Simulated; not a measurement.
# GaH4+ (singlet): correlated methods under varied settings at distance H3–H5 = 2.057 Å

What do other methods and options give for GaH4+ (singlet) at this geometry, and how long do they take?

Program: an electronic-structure code, Gaussian basis. Level of theory: the settings change from run to run. These are calculated values, not measurements.

45 further runs of the same task are left out: 24 for a known fault of the program, 16 that didn't finish, 5 set aside as unsound or not needed.

### 1 The system

The geometry derives from a PBE0/def2-TZVP stationary point (not a proven minimum). One bond is set to the value named and the two fragments are kept rigid. No spin-orbit coupling is included. The filled d shell of Ga may be among the frozen orbitals whatever the setting's name suggests; the logs give the count.

5 atoms, charge 1, spin multiplicity 1.

Atoms are counted from 1 here; the program's logs count them from 0.

Bond lengths: Ga1–H2 1.527 Å, Ga1–H4 1.527 Å. Angles: H2–Ga1–H4 169.3°.

### 2 HF/def2-SVPD

File in.yaml:

```yaml
crystal:
  periodic: [false, false, false]
  atoms:
    - {symbol: Ga, position_ang: [0.000000, 0.017656, -0.055194]}
    - {symbol: H, position_ang: [0.000000, 1.538329, -0.197915]}
    - {symbol: H, position_ang: [0.000000, 0.400178, 2.106890]}
    - {symbol: H, position_ang: [0.000000, -1.503017, -0.197915]}
    - {symbol: H, position_ang: [0.000000, -1.656822, 2.106890]}
basis:
  gaussian: {orbitals: def2-SVPD}
total_charge: 1
magnetization: {spin_polarized: false}
hamiltonian: {xc: hf}
accuracy: high
scf: {lower_state_search: full}
output: {orbitals: {seedname: orbitals}}
```

Command:

```bash
$ dft run in.yaml --threads 1 --pin off --events-out ev --progress --plain --max-ram 2393MiB
```

Log:

```text
Functional definition: HF
  name "HF"
  cite "Fock, Z. Phys. 61, 126 (1930) doi:10.1007/BF01340294"
  parent pbe
  exchange = exact_x
  correlation = 0
1403 factors; integrals over basis functions are off by at most 4.7e-9 eV
mean field evaluation 1: about -52376.2587 eV, gradient 8.2e0 eV
mean field evaluation 2: about -52376.2685 eV, gradient 8.2e0 eV
mean field evaluation 4: about -52376.7659 eV, gradient 7.3e-1 eV
mean field evaluation 8: about -52376.7711 eV, gradient 9.1e-4 eV
mean field evaluation 16: about -52368.2947 eV, gradient 2.2e1 eV
mean field -52376.77106623 eV, -1924.8108344335 hartree, gradient 1.8e-8 eV, S^2 0.000000; 0 other end points of the search recorded, 0 dependent functions left out
reference -52376.77106623 eV, -1924.8108344335 hartree; 17, 17 occupied and 53, 53 virtual orbitals, 1403 factors
Total energy: -52376.77106623 eV, -1924.8108344335 hartree
```

Run time: 2 s. Hardware: 1 thread of Arm Neoverse V1, shared host.

### 3 CCSD(T) on UHF/cc-pVDZ

in.yaml, as its differences from that of step 2:

```diff
@@ -9,8 +9,5 @@
 basis:
-  gaussian: {orbitals: def2-SVPD}
+  gaussian: {orbitals: cc-pVDZ}
 total_charge: 1
-magnetization: {spin_polarized: false}
-hamiltonian: {xc: hf}
-accuracy: high
-scf: {lower_state_search: full}
-output: {orbitals: {seedname: orbitals}}
+magnetization: {spin_polarized: true, initial_magnetization: 0}
+correlation: {method: ccsd_t, electrons: valence}
```

Same command.

Log, shortened:

```text
Functional definition: HF
  name "HF"
  cite "Fock, Z. Phys. 61, 126 (1930) doi:10.1007/BF01340294"
  parent pbe
[...]
494 factors; integrals over basis functions are off by at most 1.4e-3 eV
[...]
mean field -52384.29156030 eV, -1925.0872074928 hartree, gradient 1.2e-6 eV, S^2 0.890566; 4 other end points of the search recorded, 0 dependent functions left out
determinant -52384.29156030 eV, -1925.0872074928 hartree, with singles and doubles -52386.85163995 eV, -1925.1812886848 hartree
determinant -52382.49952470 eV, -1925.0213513993 hartree, with singles and doubles -52387.12645936 eV, -1925.1913881120 hartree
9 core orbitals not correlated: weight in the atoms' cores, before any rotation towards them, 1.000 or more for the frozen orbitals, at most 0.000 for the correlated occupied ones
reference -52384.29156030 eV, -1925.0872074928 hartree; 8, 8 occupied and 30, 30 virtual orbitals, 494 factors
second order -1.97021962 eV of doubles, -0.00000000 eV of singles
cycle   1  -2.56567186 eV  change   -1.1e-1 eV  update   2.0e-2
[...]
cycle  15  -2.81372420 eV  change   -8.1e-7 eV  update   3.3e-6
perturbative correction -0.10929596 eV, -0.0040165526 hartree
Total energy: -52387.21458046 eV, -1925.1946265025 hartree
```

Wall time 3.6 s (1 thread of Arm Neoverse V1, shared host).

From the report: ⟨S²⟩ of the determinant 0.891 (pure singlet: 0.00); correlation -2.9230 eV; T1 0.063; largest double amplitude 0.20. The determinant is far from a pure spin state, so its energy mixes those of several spin states (harmless only where they are near-degenerate, as at dissociation).

### 4 HF/6-31G*

in.yaml, as its differences from that of step 3:

```diff
@@ -9,5 +9,6 @@
 basis:
-  gaussian: {orbitals: cc-pVDZ}
+  gaussian: {orbitals: "6-31G*"}
 total_charge: 1
 magnetization: {spin_polarized: true, initial_magnetization: 0}
-correlation: {method: ccsd_t, electrons: valence}
+hamiltonian: {xc: hf, pseudopotentials: {relativity: scalar}}
+output: {forces: true, orbitals: {seedname: orbitals}}
```

Same command.

Log, shortened:

```text
Functional definition: HF
  name "HF"
  cite "Fock, Z. Phys. 61, 126 (1930) doi:10.1007/BF01340294"
  parent pbe
[...]
439 factors; integrals over basis functions are off by at most 4.1e-4 eV
[...]
mean field -52792.03823849 eV, -1940.0716215357 hartree, gradient 1.0e-5 eV, S^2 0.887236; 2 other end points of the search recorded, 0 dependent functions left out
[...]
reference -52792.03823849 eV, -1940.0716215357 hartree; 17, 17 occupied and 26, 26 virtual orbitals, 439 factors
Total energy: -52792.03823849 eV, -1940.0716215357 hartree
Relativity: scalar
Atom 0 at     0.000000     0.017656    -0.055194 Å, force    -0.000000    -0.152917    -0.305695 eV/Å
Atom 1 at     0.000000     1.538329    -0.197915 Å, force     0.000000     0.016462     0.036625 eV/Å
Atom 2 at     0.000000     0.400178     2.106890 Å, force    -0.000000    -0.392876     0.213095 eV/Å
Atom 3 at     0.000000    -1.503017    -0.197915 Å, force     0.000000     0.121296    -0.197417 eV/Å
Atom 4 at     0.000000    -1.656822     2.106890 Å, force     0.000000     0.408036     0.253392 eV/Å
Dipole moment:    -0.000000     0.007814     0.165294 e Å
```

It took 1.3 s on 1 thread of Arm Neoverse V1, shared host.

From the report: ⟨S²⟩ of the determinant 0.887 (pure singlet: 0.00). The determinant is far from a pure spin state, so its energy mixes those of several spin states (harmless only where they are near-degenerate, as at dissociation).

### 5 MRCISD+Q(relaxed)(4,2)/cc-pVDZ

in.yaml, as its differences from that of step 4:

```diff
@@ -9,6 +9,5 @@
 basis:
-  gaussian: {orbitals: "6-31G*"}
+  gaussian: {orbitals: cc-pVDZ, fitting: {mean_field: def2-universal-jkfit}}
 total_charge: 1
-magnetization: {spin_polarized: true, initial_magnetization: 0}
-hamiltonian: {xc: hf, pseudopotentials: {relativity: scalar}}
-output: {forces: true, orbitals: {seedname: orbitals}}
+correlation: {method: fic_mrcisd_q_relaxed, electrons: outside_noble_gas, active_space: {window: {electrons: 4, orbitals: 2}}}
+accuracy: high
```

The command is unchanged.

Log, shortened:

```text
Functional definition: HF
  name "HF"
  cite "Fock, Z. Phys. 61, 126 (1930) doi:10.1007/BF01340294"
  parent pbe
[...]
338 factors; integrals over basis functions are off by at most 5.5e-1 eV
[...]
mean field -52382.49811519 eV, -1925.0212996008 hartree, gradient 1.3e-8 eV, S^2 0.000000; 1 other end points of the search recorded, 0 dependent functions left out; unrestricted orbitals would lower it
reference -52382.49811519 eV, -1925.0212996008 hartree; 17, 17 occupied and 30, 30 virtual orbitals, 338 factors
state -52382.49811519 eV, -1925.0212996008 hartree
contracted CI cycle   1: correlation 0.00000000 eV, 0.0000000000 hartree, residual 1.18e1 eV
contracted CI cycle   2: correlation -3.22225174 eV, -0.1184155673 hartree, residual 3.33e0 eV
contracted CI cycle   3: correlation -3.62611862 eV, -0.1332574013 hartree, residual 1.75e0 eV
contracted CI cycle   4: correlation -3.71383686 eV, -0.1364809873 hartree, residual 6.68e-1 eV
[...]
contracted CI cycle  12: correlation -3.72654376 eV, -0.1369479572 hartree, residual 4.31e-4 eV
contracted CI cycle  13: correlation -3.72654376 eV, -0.1369479574 hartree, residual 1.75e-4 eV
contracted CI cycle  14: correlation -3.72654376 eV, -0.1369479574 hartree, residual 6.74e-5 eV
contracted CI cycle  15: correlation -3.72654376 eV, -0.1369479574 hartree, residual 2.26e-5 eV
contracted CI cycle  16: correlation -3.72654376 eV, -0.1369479574 hartree, residual 8.39e-6 eV
contracted CI cycle  17: correlation -3.72654376 eV, -0.1369479574 hartree, residual 3.14e-6 eV
contracted CI cycle  18: correlation -3.72654376 eV, -0.1369479574 hartree, residual 1.11e-6 eV
contracted CI cycle  19: correlation -3.72654376 eV, -0.1369479574 hartree, residual 4.05e-7 eV
state -52382.49811519 eV, -1925.0212996008 hartree; corrected -52387.03665769 eV, -1925.1880879613 hartree
WARN: 2 active orbitals are nearly empty or full. The corrections depend on them more than the energy does, and are more stable in an active space without them
Total energy: -52387.03665769 eV, -1925.1880879613 hartree
```

It took 1.3 s on 1 thread of Arm Neoverse V1, shared host.

From the report: 1 determinant; active occupations 2.00, 2.00. The report marks this result as in doubt.

### 6 CISD/def2-SVPD

in.yaml, as its differences from that of step 5:

```diff
@@ -9,5 +9,4 @@
 basis:
-  gaussian: {orbitals: cc-pVDZ, fitting: {mean_field: def2-universal-jkfit}}
+  gaussian: {orbitals: def2-SVPD, fitting: {mean_field: def2-universal-jkfit}}
 total_charge: 1
-correlation: {method: fic_mrcisd_q_relaxed, electrons: outside_noble_gas, active_space: {window: {electrons: 4, orbitals: 2}}}
-accuracy: high
+correlation: {active_space: {ras: {orbitals: [3, 0, 53], electrons: 6, max_holes: 2, max_particles: 2}, fixed_orbitals: true}}
```

Same command.

Log:

```text
Functional definition: HF
  name "HF"
  cite "Fock, Z. Phys. 61, 126 (1930) doi:10.1007/BF01340294"
  parent pbe
  exchange = exact_x
  correlation = 0
338 factors; integrals over basis functions are off by at most 5.4e-1 eV
mean field evaluation 1: about -52376.2680 eV, gradient 8.2e0 eV
mean field evaluation 2: about -52376.7229 eV, gradient 2.6e0 eV
mean field evaluation 4: about -52376.7696 eV, gradient 2.7e-1 eV
mean field evaluation 8: about -52372.6282 eV, gradient 6.9e0 eV
mean field -52376.77001697 eV, -1924.8107958737 hartree, gradient 8.7e-7 eV, S^2 0.000000; 1 other end points of the search recorded, 0 dependent functions left out
reference -52376.77001697 eV, -1924.8107958737 hartree; 17, 17 occupied and 53, 53 virtual orbitals, 338 factors
state -52380.54142678 eV, -1924.9493926279 hartree
Total energy: -52380.54142678 eV, -1924.9493926279 hartree
```

Wall time 1.4 s (1 thread of Arm Neoverse V1, shared host).

From the report: 19,564 determinants.

### 7 CASSCF(4,7)/cc-pVDZ

in.yaml, as its differences from that of step 6:

```diff
@@ -9,4 +9,5 @@
 basis:
-  gaussian: {orbitals: def2-SVPD, fitting: {mean_field: def2-universal-jkfit}}
+  gaussian: {orbitals: cc-pVDZ}
 total_charge: 1
-correlation: {active_space: {ras: {orbitals: [3, 0, 53], electrons: 6, max_holes: 2, max_particles: 2}, fixed_orbitals: true}}
+correlation: {active_space: {window: {electrons: 4, orbitals: 7}}}
+output: {forces: true}
```

The command is unchanged.

Log, shortened:

```text
Functional definition: HF
  name "HF"
  cite "Fock, Z. Phys. 61, 126 (1930) doi:10.1007/BF01340294"
  parent pbe
[...]
494 factors; integrals over basis functions are off by at most 1.4e-3 eV
[...]
mean field -52382.49952470 eV, -1925.0213513993 hartree, gradient 2.3e-6 eV, S^2 0.000000; 1 other end points of the search recorded, 0 dependent functions left out
reference -52382.49952470 eV, -1925.0213513993 hartree; 17, 17 occupied and 30, 30 virtual orbitals, 494 factors
state -52385.48437645 eV, -1925.1310426779 hartree
[...]
Total energy: -52385.48437645 eV, -1925.1310426779 hartree
Atom 0 at     0.000000     0.017656    -0.055194 Å, force     0.000000    -0.430974    -0.065314 eV/Å
Atom 1 at     0.000000     1.538329    -0.197915 Å, force    -0.000000     0.173104     0.010587 eV/Å
Atom 2 at     0.000000     0.400178     2.106890 Å, force    -0.000000    -1.224875     0.198979 eV/Å
Atom 3 at     0.000000    -1.503017    -0.197915 Å, force    -0.000000     0.108801    -0.336097 eV/Å
Atom 4 at     0.000000    -1.656822     2.106890 Å, force     0.000000     1.373944     0.191846 eV/Å
Dipole moment:    -0.000000    -0.034938     0.229700 e Å
```

Wall time 2.5 s (1 thread of Arm Neoverse V1, shared host).

From the report: 441 determinants; active occupations 1.96, 1.59, 0.41, 0.02, 0.01, 0.01, 0.00.

### 8 CASSCF(4,5)/cc-pVDZ

in.yaml, as its differences from that of step 7:

```diff
@@ -11,3 +11,2 @@
 total_charge: 1
-correlation: {active_space: {window: {electrons: 4, orbitals: 7}}}
-output: {forces: true}
+correlation: {active_space: {window: {electrons: 4, orbitals: 5}, states: [{multiplicity: 1, weights: [1, 1, 1, 0.5]}], root: 1}}
```

Launched as before.

Log:

```text
Functional definition: HF
  name "HF"
  cite "Fock, Z. Phys. 61, 126 (1930) doi:10.1007/BF01340294"
  parent pbe
  exchange = exact_x
  correlation = 0
930 factors; integrals over basis functions are off by at most 2.4e-7 eV
mean field evaluation 1: about -52382.0151 eV, gradient 7.9e0 eV
mean field evaluation 2: about -52382.0291 eV, gradient 7.9e0 eV
mean field evaluation 4: about -52382.4953 eV, gradient 6.6e-1 eV
mean field evaluation 8: about -52382.4996 eV, gradient 4.8e-4 eV
mean field evaluation 16: about -52382.3414 eV, gradient 3.7e0 eV
mean field -52382.49960442 eV, -1925.0213543290 hartree, gradient 2.5e-6 eV, S^2 0.000000; 1 other end points of the search recorded, 0 dependent functions left out
reference -52382.49960442 eV, -1925.0213543290 hartree; 17, 17 occupied and 30, 30 virtual orbitals, 930 factors
state -52384.50206312 eV, -1925.0949433287 hartree
state -52379.85397928 eV, -1924.9241293984 hartree
state -52378.11115561 eV, -1924.8600818099 hartree
state -52377.40862831 eV, -1924.8342644078 hartree
Total energy: -52379.85397928 eV, -1924.9241293984 hartree
```

Run time: 5.5 s. Hardware: 1 thread of Arm Neoverse V1, shared host.

From the report: 100 determinants; active occupations (of the averaged states) 1.66, 1.26, 0.56, 0.43, 0.08.

### 9 CCSD(T)/cc-pVDZ

in.yaml, as its differences from that of step 8:

```diff
@@ -11,2 +11,4 @@
 total_charge: 1
-correlation: {active_space: {window: {electrons: 4, orbitals: 5}, states: [{multiplicity: 1, weights: [1, 1, 1, 0.5]}], root: 1}}
+magnetization: {spin_polarized: true, initial_magnetization: 0}
+hamiltonian: {xc: {name: PBE0}}
+correlation: {method: ccsd_t, electrons: all, diis_vectors: 4}
```

The command is unchanged.

Log, shortened:

```text
Functional definition: PBE0
  name "PBE0"
  cite "Adamo & Barone, J. Chem. Phys. 110, 6158 (1999) doi:10.1063/1.478522"
  cite "Perdew, Burke & Ernzerhof, Phys. Rev. Lett. 77, 3865 (1996) doi:10.1103/PhysRevLett.77.3865"
  parent pbe
[...]
494 factors; integrals over basis functions are off by at most 1.4e-3 eV
[...]
mean field -52421.78879579 eV, -1926.4652054806 hartree, gradient 4.2e-6 eV, S^2 0.684204; 3 other end points of the search recorded, 0 dependent functions left out
reference -52383.69713628 eV, -1925.0653628130 hartree; 17, 17 occupied and 30, 30 virtual orbitals, 494 factors
second order -2.60964257 eV of doubles, -0.37769637 eV of singles
cycle   1  -3.12820658 eV  change   -1.5e-1 eV  update   6.2e-2
[...]
cycle  20  -3.60623281 eV  change   -1.0e-5 eV  update   2.4e-6
perturbative correction -0.14930633 eV, -0.0054869063 hartree
Total energy: -52387.45267541 eV, -1925.2033763307 hartree
```

It took 11 s on 1 thread of Arm Neoverse V1, shared host.

From the report: ⟨S²⟩ of the determinant 0.684 (pure singlet: 0.00); correlation -3.7555 eV; T1 0.037; largest double amplitude 0.31. The determinant is far from a pure spin state, so its energy mixes those of several spin states (harmless only where they are near-degenerate, as at dissociation). The orbitals are Kohn-Sham ones, so correlation energy and T1 don't compare with those on Hartree-Fock orbitals.

### 10 CCSD on UHF/cc-pVDZ

in.yaml, as its differences from that of step 9:

```diff
@@ -12,3 +12,3 @@
 magnetization: {spin_polarized: true, initial_magnetization: 0}
-hamiltonian: {xc: {name: PBE0}}
-correlation: {method: ccsd_t, electrons: all, diis_vectors: 4}
+correlation: {method: ccsd, electrons: all}
+output: {forces: true}
```

The command is unchanged.

Log, shortened:

```text
Functional definition: HF
  name "HF"
  cite "Fock, Z. Phys. 61, 126 (1930) doi:10.1007/BF01340294"
  parent pbe
[...]
494 factors; integrals over basis functions are off by at most 1.4e-3 eV
[...]
mean field -52384.29156030 eV, -1925.0872074928 hartree, gradient 1.2e-6 eV, S^2 0.890566; 4 other end points of the search recorded, 0 dependent functions left out
determinant -52384.29156030 eV, -1925.0872074928 hartree, with singles and doubles -52387.05507265 eV, -1925.1887646985 hartree
determinant -52382.49952470 eV, -1925.0213513993 hartree, with singles and doubles -52387.33084451 eV, -1925.1988991275 hartree
reference -52384.29156030 eV, -1925.0872074928 hartree; 17, 17 occupied and 30, 30 virtual orbitals, 494 factors
second order -2.19340946 eV of doubles, -0.00000000 eV of singles
cycle   1  -2.76716214 eV  change   -1.2e-1 eV  update   1.9e-2
[...]
cycle  16  -3.01842021 eV  change    5.3e-6 eV  update   1.9e-6
[...]
Total energy: -52387.30998051 eV, -1925.1981323898 hartree
Atom 0 at     0.000000     0.017656    -0.055194 Å, force     0.000000    -0.321949     0.120463 eV/Å
Atom 1 at     0.000000     1.538329    -0.197915 Å, force    -0.000000     0.076699     0.027194 eV/Å
Atom 2 at     0.000000     0.400178     2.106890 Å, force    -0.000000    -1.417964     0.076769 eV/Å
Atom 3 at     0.000000    -1.503017    -0.197915 Å, force     0.000000     0.053973    -0.335535 eV/Å
Atom 4 at     0.000000    -1.656822     2.106890 Å, force     0.000000     1.609242     0.111110 eV/Å
Dipole moment:    -0.000000    -0.068464     0.255880 e Å
```

It took 28 s on 1 thread of Arm Neoverse V1, shared host; peak memory 0.26 GiB.

From the report: ⟨S²⟩ of the determinant 0.891 (pure singlet: 0.00); correlation -3.0184 eV; T1 0.043; largest double amplitude 0.20. The determinant is far from a pure spin state, so its energy mixes those of several spin states (harmless only where they are near-degenerate, as at dissociation).

### 11 The runs in one table

Where basis and cores are those of an earlier FCI/cc-pVDZ run (-52386.6896 eV), and the state is the same kind, the miss against it is given. † marks a result that the program doubts.

```
                                             level         correlated  functions  energy (eV)  from FCI (meV)   time
                                      HF/def2-SVPD                            70  -52376.7711                    2 s
                            CCSD(T) on UHF/cc-pVDZ            valence         47  -52387.2146                  3.6 s
                        HF/6-31G* (relativity set)                            43  -52792.0382                  1.3 s
                  MRCISD+Q(relaxed)(4,2)/cc-pVDZ †  outside noble gas         47  -52387.0367          -347.0  1.3 s
                                    CISD/def2-SVPD  outside noble gas         70  -52380.5414                  1.4 s
                               CASSCF(4,7)/cc-pVDZ                            47  -52385.4844          1205.3  2.5 s
CASSCF(4,5)/cc-pVDZ (excited root 1 of an average)                            47  -52379.8540                  5.5 s
                CCSD(T)/cc-pVDZ (on PBE0 orbitals)                all         47  -52387.4527                   11 s
                               CCSD on UHF/cc-pVDZ                all         47  -52387.3100                   28 s
```

### 12 What came out

| quantity | value |
| --- | --- |
| runs | 9 |
| quickest | MRCISD+Q(relaxed)(4,2)/cc-pVDZ †, 1.3 s |
| slowest | CCSD on UHF/cc-pVDZ, 28 s |

What this shows: Total energies in different bases, with other cores or another treatment of relativity can't be set against each other. CCSD on UHF/cc-pVDZ took 22 times as long as MRCISD+Q(relaxed)(4,2)/cc-pVDZ †; the jobs differ in more than the method. Hartree-Fock, CASSCF and CASCI lack dynamic correlation by design.
